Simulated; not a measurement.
# Pt in [Xe] 4f14 5d9 6s1: an all-electron calculation

Aim: the levels, the sizes of the orbitals and the parts of the energy of neutral platinum.

The numbers are computed with a radial shooting solver on a logarithmic mesh, Libxc functionals (Dirac Kohn-Sham, BLYP, spin-unpolarised, spherical densities, finite nucleus; open shells are shared between the two j in proportion to 2j + 1), except any that are marked as measured or tabulated.

## (1) What is computed

```
element            : platinum (Z = 78)
charge             : 0
electrons          : 78
configuration      : [Xe] 4f14 5d9 6s1
nuclear rms radius : 5.427 fm
```

Outer shells as boxes (Hund's rule):

Pt
```
[Xe] core
4f [↑↓][↑↓][↑↓][↑↓][↑↓][↑↓][↑↓]
5d [↑↓][↑↓][↑↓][↑↓][↑ ]
6s [↑ ]
```

## (2) The calculation

Input:

```text
Z 78
configuration [Xe] 4f14 5d9 6s1
relativity Dirac
functional b88,lyp
spin unpolarised
j_filling average
nucleus finite rms 5.427 fm
c 137.035999084
```

Command:

```bash
> python run_ks.py task.json out
```

The same process makes all the runs of this session.

**Question.** What will this run give?

**Answer**, as computed:

```
                        quantity                   value
                    total energy     -18443.8936 hartree
exchange-correlation share of it                  1.94 %
                            −T/E                  1.1435
          highest occupied level        5d5/2, -5.541 eV
    most extended occupied level  6s1/2, <r> = 2.94 bohr
 radius at density 0.001 e/bohr³               4.38 bohr
    maxima of the radial density                       4
         ionisation energy, NIST         8.959 (exp.) eV
```

The radial density shows 4 maxima for 6 occupied principal shells; where shells overlap, one shows as a shoulder or not at all. Relativity lifts −T/E to 1.143. Minus the highest eigenvalue, 5.541 eV, is 62 % of the tabulated ionisation energy (8.959 eV); the potential of a semilocal functional falls off too fast, so its top eigenvalue is too shallow. Spin polarisation and multiplet splitting are left out. Sharing an open shell by 2j + 1 raises it above the true ground level by a part of the spin-orbit splitting, which enters the differences from NIST.

**Sources of the measured values.**

From NIST: ionisation energy of Pt 8.95883 eV.

Run time: the run behind this took 0.17 s on one thread (processor not recorded).
